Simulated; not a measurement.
# ReOs: from a guess to a relaxed structure

The task: take a trial cell of ReOs to zero force and stress.

Program: an electronic-structure code. Level of theory: DFT PBE, scalar-relativistic, plane waves, PAW. These are calculated values, not measurements.

## Step 1: Starting point

It takes space group P4/nmm (No. 129, tetragonal). The conventional cell has a = 3.269 Å, b = 3.269 Å, c = 6.210 Å, α = 90.00°, β = 90.00°, γ = 90.00°. Re (site symmetry 4mm) is surrounded by 5 Os at 2.77 to 2.87 Å and 4 Re at 2.93 Å. Os (site symmetry 4mm) has 4 Os at 2.67 Å and 5 Re at 2.77 to 2.87 Å in its first shell of neighbours.

Structure file:

```xyz
4
Lattice="3.2689 0.0000 0.0000 0.0000 3.2689 0.0000 0.0000 0.0000 6.2098" Properties=species:S:1:pos:R:3 pbc="T T T"
Re    0.0000    1.6345    2.2014
Re    1.6345    0.0000    4.0084
Os    0.0000    1.6345    5.5404
Os    1.6345    0.0000    0.6694
```

Recipe of the guess: species swapped into a database cell of TiCu (P4/nmm, No. 129), with Re on the Ti sites and Os on the Cu sites. Its size is a rough estimate.

## Step 2: A first look at the guess

File input.yaml:

```yaml
crystal:
  lattice:
    - [3.26891416, 0.0, 0.0]
    - [0.0, 3.26891416, 0.0]
    - [0.0, 0.0, 6.20976537]
  atoms:
    - { symbol: Re, position: [0.0, 0.5, 0.35450098] }
    - { symbol: Re, position: [0.5, 0.0, 0.64549902] }
    - { symbol: Os, position: [0.0, 0.5, 0.89220649] }
    - { symbol: Os, position: [0.5, 0.0, 0.10779351] }
basis:
  ecutwfc: 420
kpoints:
  mp_grid: { grid: [6, 6, 4] }
hamiltonian:
  xc: pbe
scf:
  occupations: { method: gaussian, width: 0.1 }
  lower_state_search: "off"
output:
  forces: true
  stress: true
  eigenvalues: true
```

On the command line:

```
dft run input.yaml --threads 1 --pin off --max-ram 2560MiB --backend cpu --events-out ev --progress --plain --runs-dir out
```

Standard output, shortened:

```text
Warning: RAYON_NUM_THREADS=1 ignored (pool sized by the plan → 1); use --threads N
[...]
Pseudopotentials: kind: paw
Pseudopotential: Re, paw, valence charge 15, recommended cutoff 420 eV (normal), Re.paw
Pseudopotential: Os, paw, valence charge 16, recommended cutoff 420 eV (normal), Os.paw
Functional definition: PBE
[...]
Crystal: 4 atoms, lattice volume = 66.356 Å³
Basis set: ecut = 420 eV, 1301 PW (Γ), exchange–correlation on 48×48×90 points (8 copies of the dense FFT grid, shifted against one another)
Bands: 38, of which v1, the nominal top of the filled ones, is band 31 counted from 1 (30 counted from 0)
Symmetry: 16 space group operations
Space group: P4/nmm (ITA 129), of the structure as read, at distance tolerance 4.0e-5 Å
[...]
SCF converged after 7 iterations
Free energy (F): -44502.274880 eV
[...]
E sigma→0 (E₀):  -44502.252884 eV
Entropy (-TS):   -0.043992 eV (-10.998 meV/atom)
Fermi energy:    21.415465 eV
[...]
--- Forces (eV/Å), atoms counted from 1 ---
  atom   1  Re     0.00000000     0.00000000     0.29756835
  atom   2  Re    -0.00000000     0.00000000    -0.29756835
  atom   3  Os    -0.00000000     0.00000000     0.21097391
  atom   4  Os     0.00000000     0.00000000    -0.21097391
[...]
--- Stress (GPa, compression-positive) ---
      -21.871694       0.000000       0.000000
        0.000000     -21.871694       0.000000
        0.000000       0.000000     -35.986353
  P = ⅓ Tr σ = -26.5766 GPa (-265.766 kbar)
--- Band table (eV; the first three rows and the last of 30) ---
[...]
```

Run time: 3 s. Hardware: 1 thread of AMD EPYC 7R13 (Zen 3), shared host; peak memory 0.39 GiB.

Read-out: pressure -26.6 GPa, largest force 0.30 eV/Å, gap on this mesh none (metal). A guess like this is first relaxed loosely on the coarse mesh.

## Step 3: Rough relaxation on the coarse mesh

input.yaml: that of step 2 with these lines changed.

```diff
@@ -23 +23,6 @@
   eigenvalues: true
+relax:
+  adjacent_minimum: "off"
+  f_tol: 0.04
+  max_steps: 70
+  cell: { stress_tol: 0.4 }
```

On the command line:

```
dft run input.yaml --threads 1 --pin off --max-ram 2560MiB --backend cpu --events-out ev --progress --plain --runs-dir out
```

Standard output:

```text
Warning: RAYON_NUM_THREADS=1 ignored (pool sized by the plan → 1); use --threads N
Engine: dft, x86_64-unknown-linux-gnu
[... 4 set-up lines as earlier in the session ...]
  parameter kappa = 0.804
  parameter beta = 0.06672455060314922
  exchange = pbe_x(kappa = kappa, mu = beta*pi^2/3)
  correlation = pbe_c(beta = beta)
Crystal: 4 atoms, lattice volume = 66.356 Å³
Basis set: ecut = 420 eV, 1301 PW (Γ), exchange–correlation on 48×48×90 points (8 copies of the dense FFT grid, shifted against one another)
Bands: 38, of which v1, the nominal top of the filled ones, is band 31 counted from 1 (30 counted from 0)
[... 2 set-up lines as earlier in the session ...]
k-points: 30 of 144
Non-local potential: Re, projectors of the file, l = 0: 3, l = 1: 2, l = 2: 2, l = 3: 1
Non-local potential: Os, projectors of the file, l = 0: 3, l = 1: 2, l = 2: 2, l = 3: 1
PAW form: soft (Blöchl's): semilocal exchange-correlation on the pseudo side does not see the compensation charge
PAW one-centre angular grid: Re, 590 points (default); XC on 64 Gauss nodes
PAW one-centre angular grid: Os, 590 points (default); XC on 64 Gauss nodes
Initial density: superposition of atomic densities (neutral atoms: chi_scale 0, normalization atom), corrected by the library's trained network
Initial wavefunctions: pseudopotential atomic-orbital guess
Functional: x = pbe(κ = 0.804, μ = 0.2195149727645171), c = pbe(β = 0.06672455060314922)
SCF iter   1: F=—  HF=-44502.315185 eV  |F-HF|=—  |Δ(HF+E_count)|=         —  Δρ=2.21e-2  dr2=5.35e-1  ethr=1.77e-3  ⟨swp⟩=4.8  Hψ=3599  notcnv=0
preconditioner: auto → Kerker (q_TF=auto, 2.698 Å⁻¹)  [metal: Δε(μ)=0.017 eV  Ē_g=4.818 eV  σ=0.100 eV  W_gap=0.10  n_scr=16 (ndim 8)  ℏωp=25.0 eV  f_vac=0.000  D(μ)=6.63/eV (n_scr^D=76)]
SCF iter   2: F=—  HF=-44502.282439 eV  |F-HF|=—  |Δ(HF+E_count)|=   3.27e-2  Δρ=9.78e-3  dr2=1.24e-1  ethr=8.62e-4  ⟨swp⟩=1.0  Hψ=1380  notcnv=0
SCF iter   3: F=—  HF=-44502.275029 eV  |F-HF|=—  |Δ(HF+E_count)|=   7.41e-3  Δρ=2.02e-3  dr2=1.17e-3  ethr=2.00e-4  ⟨swp⟩=1.1  Hψ=1106  notcnv=0
SCF iter   4: F=—  HF=-44502.274927 eV  |F-HF|=—  |Δ(HF+E_count)|=   1.02e-4  Δρ=7.13e-4  dr2=6.94e-4  ethr=1.89e-6  ⟨swp⟩=2.1  Hψ=1646  notcnv=0
SCF iter   5: F=—  HF=-44502.274879 eV  |F-HF|=—  |Δ(HF+E_count)|=   4.81e-5  Δρ=8.30e-5  dr2=3.65e-6  ethr=1.12e-6  ⟨swp⟩=1.1  Hψ=1105  notcnv=0
SCF iter   6: F=—  HF=-44502.274880 eV  |F-HF|=—  |Δ(HF+E_count)|=   9.61e-7  Δρ=1.33e-5  dr2=1.25e-7  ethr=5.89e-9  ⟨swp⟩=2.0  Hψ=1565  notcnv=0
SCF iter   7: F=-44502.274880 eV  HF=-44502.274880 eV  |F-HF|=4.95e-9  |Δ(HF+E_count)|=   1.04e-8  Δρ=3.13e-6  dr2=7.69e-9  ethr=1.61e-10  ⟨swp⟩=6.8  Hψ=3892  notcnv=0
SCF 1 converged in 7 iterations: F = -44502.274880 eV  dr2 = 7.69e-9
relax step   1: F+E_penalty+E_count = -44502.27488020 eV  Δ(F+E_penalty+E_count) = +0.000e0 eV  max|allowed force component| = 2.976e-1 eV/Å  Δτ_max = 0.0000 Å  P = -26.577 GPa  Ω = 66.356 Å³  (7 SCF iters, dr2 threshold 1.00e-7 eV, accepted)
Crystal: 4 atoms, lattice volume = 59.750 Å³
Basis set: ecut = 420 eV, 1171 PW (Γ), exchange–correlation on 48×48×90 points (8 copies of the dense FFT grid, shifted against one another)
Initial density: handed on by an earlier stage of this run
Initial wavefunctions: those handed on with the density
iter 1 solved again at ethr=6.73e-4 eV; its pass at ethr=3.10e-3 eV (dr2=4.17e-1 eV) is discarded
SCF iter   1: F=—  HF=-44502.986778 eV  |F-HF|=—  |Δ(HF+E_count)|=         —  Δρ=1.47e-2  dr2=4.20e-1  ethr=6.73e-4  ⟨swp⟩=1.0  Hψ=4968  notcnv=0
preconditioner: auto → Kerker (q_TF=auto, 2.745 Å⁻¹)  [metal: Δε(μ)=0.017 eV  Ē_g=5.522 eV  σ=0.100 eV  W_gap=0.10  n_scr=16 (ndim 8)  ℏωp=26.3 eV  f_vac=0.000  D(μ)=7.07/eV (n_scr^D=108)]
SCF iter   2: F=—  HF=-44502.968119 eV  |F-HF|=—  |Δ(HF+E_count)|=   1.87e-2  Δρ=7.50e-3  dr2=1.30e-1  ethr=6.73e-4  ⟨swp⟩=1.0  Hψ=1140  notcnv=0
SCF iter   3: F=—  HF=-44502.959762 eV  |F-HF|=—  |Δ(HF+E_count)|=   8.36e-3  Δρ=1.44e-3  dr2=1.56e-3  ethr=2.09e-4  ⟨swp⟩=1.1  Hψ=1145  notcnv=0
SCF iter   4: F=—  HF=-44502.959493 eV  |F-HF|=—  |Δ(HF+E_count)|=   2.70e-4  Δρ=2.27e-4  dr2=7.36e-5  ethr=2.52e-6  ⟨swp⟩=2.1  Hψ=1560  notcnv=0
SCF iter   5: F=—  HF=-44502.959473 eV  |F-HF|=—  |Δ(HF+E_count)|=   2.00e-5  Δρ=1.05e-4  dr2=7.01e-6  ethr=1.19e-7  ⟨swp⟩=2.2  Hψ=1464  notcnv=0
SCF iter   6: F=-44502.959472 eV  HF=-44502.959472 eV  |F-HF|=7.33e-8  |Δ(HF+E_count)|=   7.36e-7  Δρ=1.36e-5  dr2=1.20e-7  ethr=6.45e-10  ⟨swp⟩=3.2  Hψ=3858  notcnv=0
SCF 2 converged in 6 iterations: F = -44502.959472 eV  dr2 = 1.20e-7
relax step   2: F+E_penalty+E_count = -44502.95947183 eV  Δ(F+E_penalty+E_count) = -6.846e-1 eV  max|allowed force component| = 7.698e-1 eV/Å  Δτ_max = 0.0291 Å  P = +2.360 GPa  Ω = 59.750 Å³  energy of the carried Pulay correction = +4.299e-3 eV  (6 SCF iters, dr2 threshold 4.00e-7 eV, accepted)
Crystal: 4 atoms, lattice volume = 59.128 Å³
iter 1 solved again at ethr=7.33e-5 eV; its pass at ethr=3.10e-3 eV (dr2=4.55e-2 eV) is discarded
SCF iter   1: F=—  HF=-44503.164568 eV  |F-HF|=—  |Δ(HF+E_count)|=         —  Δρ=1.27e-2  dr2=4.53e-2  ethr=7.33e-5  ⟨swp⟩=1.1  Hψ=5949  notcnv=0
preconditioner: auto → Kerker (q_TF=auto, 2.750 Å⁻¹)  [metal: Δε(μ)=0.038 eV  Ē_g=5.580 eV  σ=0.100 eV  W_gap=0.21  n_scr=20 (ndim 8)  ℏωp=26.4 eV  f_vac=0.000  D(μ)=7.40/eV (n_scr^D=108)]
SCF iter   2: F=—  HF=-44503.157655 eV  |F-HF|=—  |Δ(HF+E_count)|=   6.91e-3  Δρ=6.58e-3  dr2=1.29e-2  ethr=7.31e-5  ⟨swp⟩=1.0  Hψ=1148  notcnv=0
SCF iter   3: F=—  HF=-44503.154960 eV  |F-HF|=—  |Δ(HF+E_count)|=   2.70e-3  Δρ=8.14e-4  dr2=3.15e-4  ethr=2.08e-5  ⟨swp⟩=2.7  Hψ=1906  notcnv=0
SCF iter   4: F=—  HF=-44503.154901 eV  |F-HF|=—  |Δ(HF+E_count)|=   5.92e-5  Δρ=1.45e-4  dr2=7.26e-6  ethr=5.08e-7  ⟨swp⟩=2.2  Hψ=1481  notcnv=0
iter 5 did not close the SCF: its close was put off for the readings that it lacked (scf_convergence_deferred on its scf_iter line)
SCF iter   5: F=-44503.154900 eV  HF=-44503.154900 eV  |F-HF|=5.71e-8  |Δ(HF+E_count)|=   8.22e-7  Δρ=2.33e-5  dr2=2.29e-7  ethr=1.17e-8  ⟨swp⟩=2.0  Hψ=1450  notcnv=0
SCF iter   6: F=-44503.154900 eV  HF=-44503.154900 eV  |F-HF|=1.08e-9  |Δ(HF+E_count)|=  7.28e-11  Δρ=3.50e-6  dr2=4.73e-9  ethr=3.70e-10  ⟨swp⟩=2.7  Hψ=3623  notcnv=0
SCF 3 converged in 6 iterations: F = -44503.154900 eV  dr2 = 4.73e-9
relax step   3: F+E_penalty+E_count = -44503.15489982 eV  Δ(F+E_penalty+E_count) = -1.954e-1 eV  max|allowed force component| = 1.752e-1 eV/Å  Δτ_max = 0.0540 Å  P = +5.866 GPa  Ω = 59.128 Å³  energy of the carried Pulay correction = +4.727e-3 eV  (6 SCF iters, dr2 threshold 4.00e-7 eV, accepted)
[... from here on, the SCF cycles and remarks between the steps are left out ...]
relax step   4: F+E_penalty+E_count = -44503.17216677 eV  Δ(F+E_penalty+E_count) = -1.727e-2 eV  max|allowed force component| = 1.035e-1 eV/Å  Δτ_max = 0.0048 Å  P = -0.898 GPa  Ω = 60.221 Å³  energy of the carried Pulay correction = +3.977e-3 eV  (6 SCF iters, dr2 threshold 4.00e-7 eV, accepted)
relax step   5: F+E_penalty+E_count = -44503.17372954 eV  Δ(F+E_penalty+E_count) = -1.563e-3 eV  max|allowed force component| = 1.311e-1 eV/Å  Δτ_max = 0.0043 Å  P = -0.153 GPa  Ω = 60.086 Å³  energy of the carried Pulay correction = +4.069e-3 eV  (6 SCF iters, dr2 threshold 4.00e-7 eV, accepted)
relax step   6: F+E_penalty+E_count = -44503.17689942 eV  Δ(F+E_penalty+E_count) = -3.170e-3 eV  max|allowed force component| = 1.422e-1 eV/Å  Δτ_max = 0.0155 Å  P = +0.995 GPa  Ω = 59.849 Å³  energy of the carried Pulay correction = +4.231e-3 eV  (6 SCF iters, dr2 threshold 4.00e-7 eV, accepted)
relax step   7: F+E_penalty+E_count = -44503.17738326 eV  Δ(F+E_penalty+E_count) = -4.838e-4 eV  max|allowed force component| = 1.653e-1 eV/Å  Δτ_max = 0.0316 Å  P = +1.895 GPa  Ω = 59.653 Å³  energy of the carried Pulay correction = +4.365e-3 eV  (6 SCF iters, dr2 threshold 4.00e-7 eV, accepted)
relax step   8: F+E_penalty+E_count = -44503.17974075 eV  Δ(F+E_penalty+E_count) = -2.357e-3 eV  max|allowed force component| = 8.339e-2 eV/Å  Δτ_max = 0.0075 Å  P = +1.074 GPa  Ω = 59.802 Å³  energy of the carried Pulay correction = +4.264e-3 eV  (6 SCF iters, dr2 threshold 4.00e-7 eV, accepted)
relax step   9: F+E_penalty+E_count = -44503.18049211 eV  Δ(F+E_penalty+E_count) = -7.514e-4 eV  max|allowed force component| = 2.939e-2 eV/Å  Δτ_max = 0.0049 Å  P = -0.321 GPa  Ω = 59.990 Å³  energy of the carried Pulay correction = +4.135e-3 eV  (6 SCF iters, dr2 threshold 4.00e-7 eV, accepted)
relax step  10: F+E_penalty+E_count = -44503.18019498 eV  Δ(F+E_penalty+E_count) = +2.971e-4 eV  max|allowed force component| = 9.552e-2 eV/Å  Δτ_max = 0.0108 Å  P = +1.654 GPa  Ω = 59.695 Å³  energy of the carried Pulay correction = +4.337e-3 eV  (6 SCF iters, dr2 threshold 4.00e-7 eV, rejected (line search))
relax step  11: F+E_penalty+E_count = -44503.18176445 eV  Δ(F+E_penalty+E_count) = -1.272e-3 eV  max|allowed force component| = 1.485e-2 eV/Å  Δτ_max = 0.0013 Å  P = -0.042 GPa  Ω = 59.958 Å³  energy of the carried Pulay correction = +4.157e-3 eV  (6 SCF iters, accepted)
relax step  12: F+E_penalty+E_count = -44503.18220035 eV  Δ(F+E_penalty+E_count) = -4.359e-4 eV  max|allowed force component| = 2.628e-3 eV/Å  Δτ_max = 0.0024 Å  P = -0.021 GPa  Ω = 59.971 Å³  energy of the carried Pulay correction = +4.148e-3 eV  (6 SCF iters, dr2 threshold 4.00e-7 eV, accepted)
Basis set: ecut = 420 eV, 1195 PW (Γ), exchange–correlation on 48×48×80 points (8 copies of the dense FFT grid, shifted against one another)
Initial wavefunctions: pseudopotential atomic-orbital guess (no wavefunctions were taken with the density)
iter 1 solved again at ethr=4.76e-8 eV; its pass at ethr=3.10e-3 eV (dr2=2.95e-5 eV) is discarded
SCF iter   1: F=—  HF=-44503.178290 eV  |F-HF|=—  |Δ(HF+E_count)|=         —  Δρ=4.04e-4  dr2=1.27e-5  ethr=4.76e-8  ⟨swp⟩=3.0  Hψ=6583  notcnv=0
preconditioner: auto → Kerker (q_TF=auto, 2.743 Å⁻¹)  [metal: Δε(μ)=0.013 eV  Ē_g=5.441 eV  σ=0.100 eV  W_gap=0.07  n_scr=20 (ndim 8)  ℏωp=26.3 eV  f_vac=0.000  D(μ)=7.67/eV (n_scr^D=108)]
SCF iter   2: F=—  HF=-44503.178271 eV  |F-HF|=—  |Δ(HF+E_count)|=   1.94e-5  Δρ=2.12e-4  dr2=3.36e-6  ethr=2.05e-8  ⟨swp⟩=1.0  Hψ=1140  notcnv=0
SCF iter   3: F=—  HF=-44503.178275 eV  |F-HF|=—  |Δ(HF+E_count)|=   3.96e-6  Δρ=1.06e-5  dr2=1.70e-8  ethr=5.42e-9  ⟨swp⟩=2.2  Hψ=1925  notcnv=0
iter 4 did not close the SCF: its close was put off for the readings that it lacked (scf_convergence_deferred on its scf_iter line)
SCF iter   4: F=-44503.178275 eV  HF=-44503.178275 eV  |F-HF|=8.22e-10  |Δ(HF+E_count)|=   1.00e-8  Δρ=2.21e-6  dr2=1.85e-9  ethr=2.75e-11  ⟨swp⟩=2.2  Hψ=1725  notcnv=0
iter 5 did not close the SCF: its close was put off for the readings that it lacked (scf_convergence_deferred on its scf_iter line)
SCF iter   5: F=-44503.178275 eV  HF=-44503.178275 eV  |F-HF|=3.64e-11  |Δ(HF+E_count)|=  4.37e-11  Δρ=2.81e-7  dr2=7.14e-11  ethr=2.99e-12  ⟨swp⟩=1.1  Hψ=1143  notcnv=0
SCF iter   6: F=-44503.178275 eV  HF=-44503.178275 eV  |F-HF|=2.91e-11  |Δ(HF+E_count)|=  1.46e-11  Δρ=4.04e-8  dr2=5.47e-13  ethr=1.00e-12  ⟨swp⟩=2.0  Hψ=2855  notcnv=0
SCF 13 converged in 6 iterations: F = -44503.178275 eV  dr2 = 5.47e-13
relax step  13: F+E_penalty+E_count = -44503.17827490 eV  Δ(F+E_penalty+E_count) = +3.925e-3 eV  max|allowed force component| = 2.635e-3 eV/Å  Δτ_max = 0.0000 Å  P = -0.011 GPa  Ω = 59.971 Å³  stress off target by 2.88e-2 GPa  SCF on the basis re-selected at this cell (its energy is not comparable with the rows above)  (6 SCF iters)
basis re-selected at this cell: Δ(F+E_penalty+E_count) = +3.925e-3 eV, ΔP = +0.010 GPa vs the last step (what re-selecting the basis moved, of the pressure what is left beyond the Pulay correction that the steps carried, after the strain that the cell walked since its last selection, with what the two solves' SCF thresholds leave and, on support functions, any second-order correction that the steps lacked; it is no measure of the basis error at this ecutwfc). The dense FFT grid was sized anew with the basis: this SCF ran on 24×24×40 points, the steps before it on 24×24×45, so part of this shift can come from that change (see relax.cell in the input reference). This SCF's stress stands 2.88e-2 GPa from its target on what of the cell is left free (relax.cell.stress_tol is 4.00e-1 GPa) and its largest allowed force component is 2.64e-3 eV/Å (relax.f_tol is 4.00e-2 eV/Å): within both
SCF converged after 6 iterations
Free energy (F): -44503.178275 eV
Harris-Foulkes:  -44503.178275 eV  (|F-HF|=2.91e-11)
Internal energy: -44503.139913 eV  (E = F + TS)
E sigma→0 (E₀):  -44503.159094 eV
Entropy (-TS):   -0.038362 eV (-9.590 meV/atom)
Fermi energy:    24.203083 eV
--- Per-component energies (eV) ---
  E_band       = -342.639176
  E_kinetic    = 2202.964738
  E_local      = -3292.983394  (includes V_loc(G=0)·N_el)
  E_nonlocal   = 94.016923
  E_hartree    = 1266.473303
  E_xc         = -1339.543941
  E_vxc        = -1173.866146  (∫ρ·V_xc dr)
  E_paw        = -35341.598033  (= ΣΔE_a)
  E_vpaw       = -705.717641  (= ΣTr[D̂ρ^β])
  E_aug_tail   = -0.000267  (compensation charges beyond the density's cutoff)
  E_ewald      = -8092.469244
  E_smearing   = -0.038362  (= −TS)
  E_closure    = -0.000000  (closes the sum)
  Σ components = -44503.178275   (vs F -44503.178275, Δ=0.00e0)
--- Forces (eV/Å), atoms counted from 1 ---
  atom   1  Re    -0.00000000    -0.00000000    -0.00015639
  atom   2  Re     0.00000000     0.00000000     0.00015639
  atom   3  Os     0.00000000     0.00000000     0.00263533
  atom   4  Os    -0.00000000    -0.00000000    -0.00263533
  max |Σ_I F_I| component: 4.34e-19 eV/Å
--- Stress (GPa, compression-positive) ---
       -0.002660      -0.000000      -0.000000
       -0.000000      -0.002660       0.000000
       -0.000000       0.000000      -0.028788
  P = ⅓ Tr σ = -0.0114 GPa (-0.114 kbar)
--- Band table (eV; the first three rows and the last of 30) ---
  k-point 0: bands = ["-62.2390", "-62.1643", "-56.4053", "-56.3263", "-21.8576", "-21.8576", "-21.7077", "-21.5196", "-21.4790", "-21.4790", "-18.4166", "-18.4166", "-18.2962", "-18.0517", "-18.0517", "-17.9813", "13.6694", "17.1375", "17.4609", "18.7591", "18.8141", "20.1326", "20.5733", "20.7720", "21.2682", "21.2682", "21.3591", "21.3591", "22.3962", "22.3962", "23.0882", "23.1866", "23.5053", "25.6297", "27.1418", "27.1418", "27.6025", "28.3474"]
  k-point 1: bands = ["-62.2389", "-62.1644", "-56.4055", "-56.3261", "-21.8564", "-21.8564", "-21.7074", "-21.5071", "-21.4803", "-21.4803", "-18.4179", "-18.4179", "-18.2946", "-18.0504", "-18.0504", "-18.0031", "14.1271", "17.1090", "17.3656", "17.9155", "19.2213", "19.5920", "20.3174", "21.1504", "21.1504", "21.8406", "21.8406", "22.0967", "22.3304", "22.3968", "22.3968", "23.4867", "24.7729", "25.1718", "25.6405", "25.6405", "26.7418", "27.2154"]
  k-point 2: bands = ["-62.2389", "-62.1644", "-56.4057", "-56.3259", "-21.8551", "-21.8551", "-21.7068", "-21.4949", "-21.4816", "-21.4816", "-18.4191", "-18.4191", "-18.2920", "-18.0492", "-18.0492", "-18.0262", "15.2864", "15.4826", "17.8816", "18.2863", "18.8742", "19.0762", "20.6490", "21.3811", "21.3811", "21.4032", "21.5739", "21.5739", "23.4998", "23.4998", "23.8389", "23.8610", "23.8610", "24.0586", "24.3274", "25.2769", "25.9694", "26.3562"]
  k-point 29: bands = ["-62.1970", "-62.1970", "-56.3593", "-56.3593", "-21.9958", "-21.9958", "-21.5849", "-21.5849", "-21.5001", "-21.5001", "-18.5730", "-18.5730", "-18.1465", "-18.1465", "-18.0715", "-18.0715", "18.4364", "18.4364", "18.7180", "18.7180", "19.9700", "19.9700", "19.9741", "19.9741", "21.2359", "21.2359", "21.3388", "21.3388", "23.4577", "23.4577", "24.2103", "24.2103", "24.4403", "24.4403", "25.1666", "25.1666", "30.7226", "30.7226"]
--- Relaxed structure (12 steps of the walk, 11 accepted, 1 SCFs on fresh bases) ---
  F+E_penalty+E_count = -44503.17827490 eV   max|allowed force component| = 2.635e-3 eV/Å   (the final SCF, on the basis selected at the relaxed cell)
  cell:  # Å, volume = 59.9705 Å³
    - [3.2714084228156555, 1.359775026832513e-33, 2.3228943905350603e-33]
    - [1.3986517754218725e-33, 3.2714084228156555, -1.943837429467966e-35]
    - [4.560370772253151e-33, -3.692594471315207e-35, 5.603614381357245]
  atoms:
    - { symbol: Re, position: [-2.385657509499465e-33, 0.5, 0.36828843533419214] }
    - { symbol: Re, position: [0.5, 3.889409839533336e-35, 0.631711564665808] }
    - { symbol: Os, position: [2.4906021647731072e-33, 0.5, 0.8785537806501419] }
    - { symbol: Os, position: [0.5, -2.3704687187688437e-35, 0.12144621934985819] }
```

Run time: 42 s. Hardware: 1 thread of AMD EPYC 7R13 (Zen 3), shared host; peak memory 0.41 GiB.

Step by step:

| step | energy from step 1 (eV/cell) | largest force component (eV/Å) | pressure (GPa) | volume (Å³) |
| --- | --- | --- | --- | --- |
| 1 | 0.0000 | 0.2976 | -26.58 | 66.36 |
| 2 | -0.6846 | 0.7698 | 2.36 | 59.75 |
| 3 | -0.8800 | 0.1752 | 5.87 | 59.13 |
| 4 | -0.8973 | 0.1035 | -0.90 | 60.22 |
| 5 | -0.8989 | 0.1311 | -0.15 | 60.09 |
| 6 | -0.9020 | 0.1422 | 1.00 | 59.85 |
| 7 | -0.9025 | 0.1653 | 1.89 | 59.65 |
| 8 | -0.9049 | 0.0834 | 1.07 | 59.80 |
| 9 | -0.9056 | 0.0294 | -0.32 | 59.99 |
| 10 | -0.9053 | 0.0955 | 1.65 | 59.69 |
| 11 | -0.9069 | 0.0148 | -0.04 | 59.96 |
| 12 | -0.9073 | 0.0026 | -0.02 | 59.97 |
| 13 | -0.9034 | 0.0026 | -0.01 | 59.97 |

Step 1 is the start. Step 13 repeats the geometry before it on a plane-wave basis chosen anew for that cell, so its energy need not be comparable with the rows above. Step 10 was tried and not accepted.

|  | before | after | change |
| --- | --- | --- | --- |
| a (Å) | 3.269 | 3.271 | +0.1 % |
| b (Å) | 3.269 | 3.271 | +0.1 % |
| c (Å) | 6.210 | 5.604 | -9.8 % |
| volume (Å³/atom) | 16.59 | 14.99 | -9.6 % |
| shortest distance (Å) | 2.671 | 2.684 | +0.5 % |
| space group (0.01 Å) | P4/nmm | P4/nmm | same |

The run keeps the 16 symmetry operations of the start, so it could not have lowered the symmetry.

[end of part 1 of 3]
